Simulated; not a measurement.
# F₂H₃OScSi: single points with varied inputs

How do the results and run time of F₂H₃OScSi respond when the settings are drawn wide?

Method: the settings change from run to run; program: unnamed code, Gaussian basis.

### Step 1. The relaxed structure

The structure was relaxed beforehand with PBE0-D4 in a triple-zeta def2 set.

SMILES `[F][Sc]([F])[O][SiH3]`, 8 atoms, charge 0, spin multiplicity 1.

Atoms are counted from 1 here; the program's logs count them from 0.

Bond lengths: F1–Sc2 1.843 Å, Sc2–F3 1.843 Å, Sc2–O4 1.879 Å, O4–Si5 1.634 Å, Si5–H6 1.488 Å, Si5–H7 1.487 Å, Si5–H8 1.488 Å. Angles: F1–Sc2–F3 119.8°, F1–Sc2–O4 120.0°, F3–Sc2–O4 120.1°, Sc2–O4–Si5 179.3°, O4–Si5–H6 110.1°, O4–Si5–H7 110.4°, O4–Si5–H8 109.9°, H6–Si5–H7 108.7°, H6–Si5–H8 108.9°, H7–Si5–H8 108.8°.

### Step 2. wB97M-V/def2-mTZVP

Options: atoms shaken by 0.03 Å, relativity set to none.

Input file in.yaml:

```yaml
crystal:
  periodic: [false, false, false]
  atoms:
    - {symbol: F, position_ang: [1.628713, -1.070464, 2.600824]}
    - {symbol: Sc, position_ang: [1.242367, -1.264864, 0.844432]}
    - {symbol: F, position_ang: [2.040383, -2.580823, -0.124871]}
    - {symbol: O, position_ang: [0.071483, -0.031743, 0.033508]}
    - {symbol: Si, position_ang: [-0.961001, 1.014825, -0.724554]}
    - {symbol: H, position_ang: [-2.257776, 1.103506, 0.115002]}
    - {symbol: H, position_ang: [-1.351786, 0.494777, -2.069993]}
    - {symbol: H, position_ang: [-0.345532, 2.368065, -0.801205]}
basis:
  gaussian: {orbitals: def2-mTZVP}
hamiltonian: {xc: {name: wB97M-V}, pseudopotentials: {relativity: none}}
```

On the command line:

```sh
$ dft run in.yaml --threads 4 --pin off --events-out ev --progress --plain --max-ram 10444MiB
```

Standard output, shortened:

```text
Functional definition: wB97M-V
  name "wB97M-V"
  cite "Mardirossian & Head-Gordon, J. Chem. Phys. 144, 214110 (2016) doi:10.1063/1.4952647"
  cite "Becke, J. Chem. Phys. 107, 8554 (1997) doi:10.1063/1.475007"
  cite "Vydrov & Van Voorhis, J. Chem. Phys. 133, 244103 (2010) doi:10.1063/1.3521275"
  # Of w^i u^j: cxij and so on, Table III.
[...]
  gx(w, u) = 1 - cx + cx01*u + cx10*w
  gss(w, u) = css00 + css04*u^4 + css10*w + css20*w^2 + css43*w^4*u^3
  gos(w, u) = cos00 + cos10*w + (cos20 + cos21*u)*w^2 + (cos60 + cos61*u)*w^6
[...]
      + integral(e_c_pw_mod_opposite_spin*gos(b97_w_opposite, b97_u_opposite)) + vv10(b, c)
1269 factors; their error is unknown
331 factors; integrals over basis functions are off by at most 5.7e-6 eV
[...]
mean field -36113.79658940 eV, -1327.1575458499 hartree, gradient 7.9e-5 eV, S^2 0.000000; 0 other end points of the search recorded, 0 dependent functions left out
reference -36113.79664626 eV, -1327.1575479393 hartree; 32, 32 occupied and 94, 94 virtual orbitals, 1269 factors
Total energy: -36113.79664626 eV, -1327.1575479393 hartree
```

It took 6 s on 4 threads of Arm Neoverse V2, shared host.

### Step 3. PBEsol/def2-TZVPP

This run has relativity set to none.

Input file in.yaml:

```yaml
crystal:
  periodic: [false, false, false]
  atoms:
    - {symbol: F, position_ang: [1.614982, -1.057094, 2.653952]}
    - {symbol: Sc, position_ang: [1.248892, -1.232638, 0.856713]}
    - {symbol: F, position_ang: [2.067732, -2.563144, -0.120266]}
    - {symbol: O, position_ang: [0.045646, -0.054793, 0.022699]}
    - {symbol: Si, position_ang: [-0.999265, 0.982232, -0.687198]}
    - {symbol: H, position_ang: [-2.232219, 1.109479, 0.135409]}
    - {symbol: H, position_ang: [-1.376329, 0.492566, -2.040182]}
    - {symbol: H, position_ang: [-0.369438, 2.323382, -0.821137]}
basis:
  gaussian: {orbitals: def2-TZVPP}
hamiltonian: {xc: {name: PBEsol}, pseudopotentials: {relativity: none}}
```

Launched as before.

Standard output:

```text
Functional definition: PBEsol
  name "PBEsol"
  cite "Perdew et al., Phys. Rev. Lett. 100, 136406 (2008) doi:10.1103/PhysRevLett.100.136406"
  cite "Perdew, Burke & Ernzerhof, Phys. Rev. Lett. 77, 3865 (1996) doi:10.1103/PhysRevLett.77.3865"
  parent pbesol
  exchange = pbesol_x
  correlation = pbesol_c
1367 factors; their error is unknown
mean field evaluation 1: about -36027.5120 eV, gradient 8.6e1 eV
mean field evaluation 2: about -35783.9214 eV, gradient 3.7e2 eV
mean field evaluation 4: about -36038.3333 eV, gradient 2.1e1 eV
mean field evaluation 8: about -36039.2106 eV, gradient 8.2e-2 eV
mean field evaluation 16: about -36039.1572 eV, gradient 7.4e-5 eV
mean field -36039.15719926 eV, -1324.4145988547 hartree, gradient 7.4e-5 eV, S^2 0.000000; 0 other end points of the search recorded, 0 dependent functions left out
reference -36039.15726926 eV, -1324.4146014272 hartree; 32, 32 occupied and 209, 209 virtual orbitals, 1367 factors
Total energy: -36039.15726926 eV, -1324.4146014272 hartree
```

Wall time 2.1 s (4 threads of Arm Neoverse V2, shared host).

### Step 4. PBEsol/def2-mTZVPP

Set apart from the defaults: the search for lower states set to light.

Edit in.yaml of step 3 so:

```diff
@@ -12,3 +12,4 @@
 basis:
-  gaussian: {orbitals: def2-TZVPP}
-hamiltonian: {xc: {name: PBEsol}, pseudopotentials: {relativity: none}}
+  gaussian: {orbitals: def2-mTZVPP}
+hamiltonian: {xc: {name: PBEsol}}
+scf: {lower_state_search: light}
```

The command is unchanged.

Standard output:

```text
Functional definition: PBEsol
  name "PBEsol"
  cite "Perdew et al., Phys. Rev. Lett. 100, 136406 (2008) doi:10.1103/PhysRevLett.100.136406"
  cite "Perdew, Burke & Ernzerhof, Phys. Rev. Lett. 77, 3865 (1996) doi:10.1103/PhysRevLett.77.3865"
  parent pbesol
  exchange = pbesol_x
  correlation = pbesol_c
1295 factors; their error is unknown
mean field evaluation 1: about -36026.1586 eV, gradient 8.9e1 eV
mean field evaluation 2: about -35714.3761 eV, gradient 4.3e2 eV
mean field evaluation 4: about -36037.2415 eV, gradient 2.7e1 eV
mean field evaluation 8: about -36038.6630 eV, gradient 1.0e-1 eV
mean field evaluation 16: about -36038.6170 eV, gradient 2.0e-4 eV
mean field -36038.61697445 eV, -1324.3947459589 hartree, gradient 2.4e-5 eV, S^2 0.000000; 0 other end points of the search recorded, 0 dependent functions left out
reference -36038.61702044 eV, -1324.3947476491 hartree; 32, 32 occupied and 115, 115 virtual orbitals, 1295 factors
Total energy: -36038.61702044 eV, -1324.3947476491 hartree
```

Run time: 1.4 s. Hardware: 4 threads of Arm Neoverse V2, shared host.

### Step 5. HF/def2-TZVP

Set apart from the defaults: density fitting with def2-universal-jkfit.

Edit in.yaml of step 4 so:

```diff
@@ -12,4 +12,3 @@
 basis:
-  gaussian: {orbitals: def2-mTZVPP}
-hamiltonian: {xc: {name: PBEsol}}
-scf: {lower_state_search: light}
+  gaussian: {orbitals: def2-TZVP, fitting: {mean_field: def2-universal-jkfit}}
+hamiltonian: {xc: {name: HF}}
```

Launched as before.

Standard output:

```text
Functional definition: HF
  name "HF"
  cite "Fock, Z. Phys. 61, 126 (1930) doi:10.1007/BF01340294"
  parent pbe
  exchange = exact_x
  correlation = 0
677 factors; integrals over basis functions are off by at most 1.6e0 eV
mean field evaluation 1: about -36037.5131 eV, gradient 6.5e1 eV
mean field evaluation 2: about -36040.7335 eV, gradient 5.3e1 eV
mean field evaluation 4: about -36044.6556 eV, gradient 1.1e0 eV
mean field -36044.65851968 eV, -1324.6167686510 hartree, gradient 4.6e-5 eV, S^2 0.000000; 0 other end points of the search recorded, 0 dependent functions left out
reference -36044.65851968 eV, -1324.6167686510 hartree; 32, 32 occupied and 161, 161 virtual orbitals, 677 factors
Total energy: -36044.65851968 eV, -1324.6167686510 hartree
```

Run time: 0.75 s. Hardware: 4 threads of Arm Neoverse V2, shared host.

### Step 6. LC-wPBE/def2-TZVPP

This run has atoms shaken by 0.03 Å, a grid of angular degree 47, the search for lower states set to light.

Input file in.yaml:

```yaml
crystal:
  periodic: [false, false, false]
  atoms:
    - {symbol: F, position_ang: [1.638500, -1.089502, 2.653175]}
    - {symbol: Sc, position_ang: [1.278548, -1.248637, 0.849339]}
    - {symbol: F, position_ang: [2.069101, -2.609534, -0.152765]}
    - {symbol: O, position_ang: [0.031340, -0.077021, 0.030741]}
    - {symbol: Si, position_ang: [-0.977765, 0.997035, -0.663633]}
    - {symbol: H, position_ang: [-2.231331, 1.120845, 0.108548]}
    - {symbol: H, position_ang: [-1.318643, 0.507533, -2.006334]}
    - {symbol: H, position_ang: [-0.393024, 2.303857, -0.803253]}
basis:
  gaussian: {orbitals: def2-TZVPP, final_grid: {core_spheres: 20, valence_spheres: 16, degree: 47}}
hamiltonian: {xc: {name: LC-wPBE}}
scf: {lower_state_search: light}
output: {forces: true}
```

The command is unchanged.

Standard output, shortened:

```text
Functional definition: LC-wPBE
  name "LC-wPBE"
  cite "Vydrov & Scuseria, J. Chem. Phys. 125, 234109 (2006) doi:10.1063/1.2409292"
  cite "Heyd & Scuseria, J. Chem. Phys. 120, 7274 (2004) doi:10.1063/1.1668634"
  cite "Ernzerhof & Perdew, J. Chem. Phys. 109, 3313 (1998) doi:10.1063/1.476928"
  cite "Perdew, Burke & Ernzerhof, Phys. Rev. Lett. 77, 3865 (1996) doi:10.1103/PhysRevLett.77.3865"
  parent pbe
[...]
1367 factors; their error is unknown
441 factors; integrals over basis functions are off by at most 2.7e-5 eV
[...]
mean field -36107.33371780 eV, -1326.9200396995 hartree, gradient 4.4e-5 eV, S^2 0.000000; 0 other end points of the search recorded, 0 dependent functions left out
[...]
reference -36107.33371782 eV, -1326.9200396999 hartree; 32, 32 occupied and 209, 209 virtual orbitals, 1367 factors
Total energy: -36107.33371782 eV, -1326.9200396999 hartree
Atom 0 at     1.638500    -1.089502     2.653175 Å, force    -0.003249    -0.011495    -0.113674 eV/Å
Atom 1 at     1.278548    -1.248637     0.849339 Å, force    -0.093179    -0.126786    -0.340155 eV/Å
Atom 2 at     2.069101    -2.609534    -0.152765 Å, force    -0.187100     0.359958     0.279340 eV/Å
Atom 3 at     0.031340    -0.077021     0.030741 Å, force     0.455649    -0.168461     0.356709 eV/Å
Atom 4 at    -0.977765     0.997035    -0.663633 Å, force    -0.487880    -0.801370    -0.052086 eV/Å
Atom 5 at    -2.231331     1.120845     0.108548 Å, force    -0.058344     0.010318     0.126849 eV/Å
Atom 6 at    -1.318643     0.507533    -2.006334 Å, force    -0.102464    -0.041086    -0.278899 eV/Å
Atom 7 at    -0.393024     2.303857    -0.803253 Å, force     0.476567     0.778922     0.021916 eV/Å
Dipole moment:    -0.051332     0.163747    -0.045462 e Å
```

It took 5.5 s on 4 threads of Arm Neoverse V2, shared host; peak memory 0.49 GiB.

Largest force 0.940 eV/Å, dipole 0.85 D.

### Step 7. r2SCANh/def2-SVP

This run has multiplicity 3, D3(BJ) with three-body dispersion.

Input file in.yaml:

```yaml
crystal:
  periodic: [false, false, false]
  atoms:
    - {symbol: F, position_ang: [1.614982, -1.057094, 2.653952]}
    - {symbol: Sc, position_ang: [1.248892, -1.232638, 0.856713]}
    - {symbol: F, position_ang: [2.067732, -2.563144, -0.120266]}
    - {symbol: O, position_ang: [0.045646, -0.054793, 0.022699]}
    - {symbol: Si, position_ang: [-0.999265, 0.982232, -0.687198]}
    - {symbol: H, position_ang: [-2.232219, 1.109479, 0.135409]}
    - {symbol: H, position_ang: [-1.376329, 0.492566, -2.040182]}
    - {symbol: H, position_ang: [-0.369438, 2.323382, -0.821137]}
basis:
  gaussian: {orbitals: def2-SVP}
magnetization: {spin_polarized: true, initial_magnetization: 2}
hamiltonian: {xc: {name: r2SCANh}, dispersion: d3bjatm}
output: {forces: true}
```

Launched as before.

Standard output, shortened:

```text
Functional definition: r2SCANh
  name "r2SCANh"
  cite "Bursch, Neugebauer, Ehlert & Grimme, J. Chem. Phys. 156, 134105 (2022) doi:10.1063/5.0086040"
  cite "Furness, Kaplan, Ning, Perdew & Sun, J. Phys. Chem. Lett. 11, 8208 (2020) doi:10.1021/acs.jpclett.0c02405"
  cite "Furness, Kaplan, Ning, Perdew & Sun, J. Phys. Chem. Lett. 11, 9248 (2020) doi:10.1021/acs.jpclett.0c03077"
  parent r2scan
[...]
1045 factors; integrals over basis functions are off by at most 1.1e-3 eV
[...]
mean field -36092.71949800 eV, -1326.3829770274 hartree, gradient 2.8e-7 eV, S^2 2.008902; 10 other end points of the search recorded, 0 dependent functions left out
[...]
reference -36092.71955276 eV, -1326.3829790398 hartree; 33, 31 occupied and 73, 75 virtual orbitals, 1045 factors
Total energy: -36092.76255289 eV, -1326.3845592655 hartree
Atom 0 at     1.614982    -1.057094     2.653952 Å, force     0.068910     0.165731     0.713611 eV/Å
Atom 1 at     1.248892    -1.232638     0.856713 Å, force     1.952135    -1.927884     1.353135 eV/Å
Atom 2 at     2.067732    -2.563144    -0.120266 Å, force     0.261001    -0.483474    -0.484874 eV/Å
Atom 3 at     0.045646    -0.054793     0.022699 Å, force    -1.792087     1.398715    -1.349244 eV/Å
Atom 4 at    -0.999265     0.982232    -0.687198 Å, force    -0.394383     1.541299     0.059723 eV/Å
Atom 5 at    -2.232219     1.109479     0.135409 Å, force    -0.147889    -0.246733     0.040643 eV/Å
Atom 6 at    -1.376329     0.492566    -2.040182 Å, force     0.018962    -0.382765    -0.215841 eV/Å
Atom 7 at    -0.369438     2.323382    -0.821137 Å, force     0.033351    -0.064889    -0.117153 eV/Å
Dipole moment:    -0.997820     0.896205    -0.713040 e Å
```

It took 38 s on 4 threads of Arm Neoverse V2, shared host; peak memory 0.56 GiB.

Largest force 3.059 eV/Å, dipole 7.30 D, ⟨S²⟩ 2.009.

### Step 8. wB97X-V/def2-SVPD

Set apart from the defaults: atoms shaken by 0.08 Å.

Input file in.yaml:

```yaml
crystal:
  periodic: [false, false, false]
  atoms:
    - {symbol: F, position_ang: [1.511358, -0.978340, 2.685383]}
    - {symbol: Sc, position_ang: [1.326529, -1.209955, 0.884325]}
    - {symbol: F, position_ang: [1.864447, -2.533277, -0.191229]}
    - {symbol: O, position_ang: [-0.094017, -0.168616, 0.168829]}
    - {symbol: Si, position_ang: [-0.855082, 1.012293, -0.588762]}
    - {symbol: H, position_ang: [-2.179370, 1.143651, 0.112116]}
    - {symbol: H, position_ang: [-1.363975, 0.385277, -2.102971]}
    - {symbol: H, position_ang: [-0.409812, 2.301318, -0.759571]}
basis:
  gaussian: {orbitals: def2-SVPD}
hamiltonian: {xc: {name: wB97X-V}}
output: {forces: true}
```

Launched as before.

Standard output, shortened:

```text
Functional definition: wB97X-V
  name "wB97X-V"
  cite "Mardirossian & Head-Gordon, Phys. Chem. Chem. Phys. 16, 9904 (2014) doi:10.1039/C3CP54374A"
  cite "Becke, J. Chem. Phys. 107, 8554 (1997) doi:10.1063/1.475007"
  cite "Vydrov & Van Voorhis, J. Chem. Phys. 133, 244103 (2010) doi:10.1063/1.3521275"
[...]
      + integral(e_c_pw_opposite_spin*poly(b97_u_opposite, cos0, cos1)) + vv10(b, c)
1500 factors; integrals over basis functions are off by at most 8.8e-4 eV
495 factors; integrals over basis functions are off by at most 1.5e-5 eV
[...]
mean field -36096.81525160 eV, -1326.5334931962 hartree, gradient 7.7e-5 eV, S^2 0.000000; 0 other end points of the search recorded, 0 dependent functions left out
[...]
reference -36096.81524832 eV, -1326.5334930754 hartree; 32, 32 occupied and 119, 119 virtual orbitals, 1500 factors
Total energy: -36096.81524832 eV, -1326.5334930754 hartree
Atom 0 at     1.511358    -0.978340     2.685383 Å, force     0.345394    -0.097268     0.844722 eV/Å
Atom 1 at     1.326529    -1.209955     0.884325 Å, force    -1.304350     1.431245     0.125383 eV/Å
Atom 2 at     1.864447    -2.533277    -0.191229 Å, force     0.755875    -1.434153    -0.900525 eV/Å
Atom 3 at    -0.094017    -0.168616     0.168829 Å, force     2.200572    -1.018485     0.979925 eV/Å
Atom 4 at    -0.855082     1.012293    -0.588762 Å, force    -4.779151    -2.444312    -2.821059 eV/Å
Atom 5 at    -2.179370     1.143651     0.112116 Å, force     0.126944     0.200103     0.020090 eV/Å
Atom 6 at    -1.363975     0.385277    -2.102971 Å, force     1.007078     1.056280     1.952377 eV/Å
Atom 7 at    -0.409812     2.301318    -0.759571 Å, force     1.647638     2.306589    -0.200913 eV/Å
Dipole moment:     0.495805     0.173836     0.029835 e Å
```

It took 9.5 s on 4 threads of Arm Neoverse V2, shared host; peak memory 0.6 GiB.

Largest force 6.064 eV/Å, dipole 2.53 D.

### Step 9. BHLYP/def2-SVPD

Set apart from the defaults: charge -1, multiplicity 2, restricted open-shell orbitals, coordinates scaled by 0.96, D3(BJ) with three-body dispersion.

Input file in.yaml:

```yaml
crystal:
  periodic: [false, false, false]
  atoms:
    - {symbol: F, position_ang: [1.550382, -1.014810, 2.547794]}
    - {symbol: Sc, position_ang: [1.198936, -1.183332, 0.822444]}
    - {symbol: F, position_ang: [1.985023, -2.460619, -0.115456]}
    - {symbol: O, position_ang: [0.043820, -0.052602, 0.021791]}
    - {symbol: Si, position_ang: [-0.959294, 0.942943, -0.659710]}
    - {symbol: H, position_ang: [-2.142930, 1.065100, 0.129993]}
    - {symbol: H, position_ang: [-1.321276, 0.472863, -1.958575]}
    - {symbol: H, position_ang: [-0.354661, 2.230447, -0.788291]}
basis:
  gaussian: {orbitals: def2-SVPD}
total_charge: -1
magnetization: {spin_polarized: false, initial_magnetization: 1}
hamiltonian: {xc: {name: BHLYP}, dispersion: d3bjatm}
```

Launched as before.

Standard output:

```text
Functional definition: BHLYP
  name "BHLYP"
  cite "Becke, J. Chem. Phys. 98, 1372 (1993) doi:10.1063/1.464304"
  cite "Becke, Phys. Rev. A 38, 3098 (1988) doi:10.1103/PhysRevA.38.3098"
  cite "Lee, Yang & Parr, Phys. Rev. B 37, 785 (1988) doi:10.1103/PhysRevB.37.785"
  parameter a = 0.5
  exchange = (1 - a)*b88_x + a*exact_x
  correlation = lyp_c
1605 factors; their error is unknown
mean field evaluation 1: about -36096.9238 eV, gradient 4.4e1 eV
mean field evaluation 2: about -36093.2695 eV, gradient 6.5e1 eV
mean field evaluation 4: about -36100.5401 eV, gradient 1.9e0 eV
mean field evaluation 8: about -36100.5531 eV, gradient 8.6e-2 eV
mean field evaluation 16: about -36101.0091 eV, gradient 9.4e-5 eV
mean field -36101.00911751 eV, -1326.6876149256 hartree, gradient 5.4e-5 eV, S^2 0.750000; 0 other end points of the search recorded, 0 dependent functions left out
reference -36101.00931062 eV, -1326.6876220223 hartree; 33, 32 occupied and 118, 119 virtual orbitals, 1605 factors
Total energy: -36101.24425305 eV, -1326.6962559974 hartree
```

Run time: 5 s. Hardware: 4 threads of Arm Neoverse V2, shared host.

### Step 10. PBEsol/6-31G*

This run has atoms shaken by 0.08 Å.

Input file in.yaml:

```yaml
crystal:
  periodic: [false, false, false]
  atoms:
    - {symbol: F, position_ang: [1.711893, -1.288040, 2.525297]}
    - {symbol: Sc, position_ang: [1.216673, -1.198585, 0.891942]}
    - {symbol: F, position_ang: [1.975168, -2.569680, -0.113777]}
    - {symbol: O, position_ang: [0.083005, -0.022481, -0.018731]}
    - {symbol: Si, position_ang: [-1.027978, 0.996722, -0.750502]}
    - {symbol: H, position_ang: [-2.203521, 1.026562, 0.156908]}
    - {symbol: H, position_ang: [-1.359688, 0.576178, -2.142485]}
    - {symbol: H, position_ang: [-0.500030, 2.401810, -0.845661]}
basis:
  gaussian: {orbitals: "6-31G*"}
hamiltonian: {xc: {name: PBEsol}}
output: {forces: true}
```

Same command.

Standard output, shortened:

```text
Functional definition: PBEsol
  name "PBEsol"
  cite "Perdew et al., Phys. Rev. Lett. 100, 136406 (2008) doi:10.1103/PhysRevLett.100.136406"
  cite "Perdew, Burke & Ernzerhof, Phys. Rev. Lett. 77, 3865 (1996) doi:10.1103/PhysRevLett.77.3865"
  parent pbesol
[...]
1152 factors; their error is unknown
[...]
mean field -36032.76271512 eV, -1324.1796058967 hartree, gradient 2.0e-5 eV, S^2 0.000000; 0 other end points of the search recorded, 0 dependent functions left out
[...]
reference -36032.76278801 eV, -1324.1796085755 hartree; 32, 32 occupied and 74, 74 virtual orbitals, 1152 factors
Total energy: -36032.76278801 eV, -1324.1796085755 hartree
Atom 0 at     1.711893    -1.288040     2.525297 Å, force     0.884279     0.090635     3.650281 eV/Å
Atom 1 at     1.216673    -1.198585     0.891942 Å, force    -0.169966    -1.212958    -4.231239 eV/Å
Atom 2 at     1.975168    -2.569680    -0.113777 Å, force    -0.402065     0.717076     0.520499 eV/Å
Atom 3 at     0.083005    -0.022481    -0.018731 Å, force    -0.545457     0.693840    -0.376265 eV/Å
Atom 4 at    -1.027978     0.996722    -0.750502 Å, force     0.833618    -0.224193     0.624403 eV/Å
Atom 5 at    -2.203521     1.026562     0.156908 Å, force    -0.489539     0.049959    -0.036564 eV/Å
Atom 6 at    -1.359688     0.576178    -2.142485 Å, force    -0.161241    -0.157868    -0.146437 eV/Å
Atom 7 at    -0.500030     2.401810    -0.845661 Å, force     0.050371     0.043509    -0.004680 eV/Å
Dipole moment:    -0.134309     0.201708     0.127094 e Å
```

Wall time 1.1 s (4 threads of Arm Neoverse V2, shared host).

Largest force 4.405 eV/Å, dipole 1.31 D.

### Step 11. The runs in one table

```tsv
level	charge	multiplicity	geometry	functions	energy (eV)	time
wB97M-V/def2-mTZVP	0	1	shaken	126	-36113.797	6 s
PBEsol/def2-TZVPP	0	1	relaxed	241	-36039.157	2.1 s
PBEsol/def2-mTZVPP	0	1	relaxed	147	-36038.617	1.4 s
HF/def2-TZVP	0	1	relaxed	193	-36044.659	0.75 s
LC-wPBE/def2-TZVPP	0	1	shaken	241	-36107.334	5.5 s
r2SCANh/def2-SVP	0	3	relaxed	106	-36092.763	38 s
wB97X-V/def2-SVPD	0	1	shaken	151	-36096.815	9.5 s
BHLYP/def2-SVPD	-1	2	scaled	151	-36101.244	5 s
PBEsol/6-31G*	0	1	shaken	106	-36032.763	1.1 s
```

### Step 12. What came out

```
                                         quantity                   value
                                             runs                       9
                                         quickest    HF/def2-TZVP, 0.75 s
                                          slowest  r2SCANh/def2-SVP, 38 s
spread of total energies, same state and geometry                  6.0 eV
```

In words: Run time spans a factor of 50, from HF/def2-TZVP to r2SCANh/def2-SVP. The jobs differ in tasks and options as well as level. 
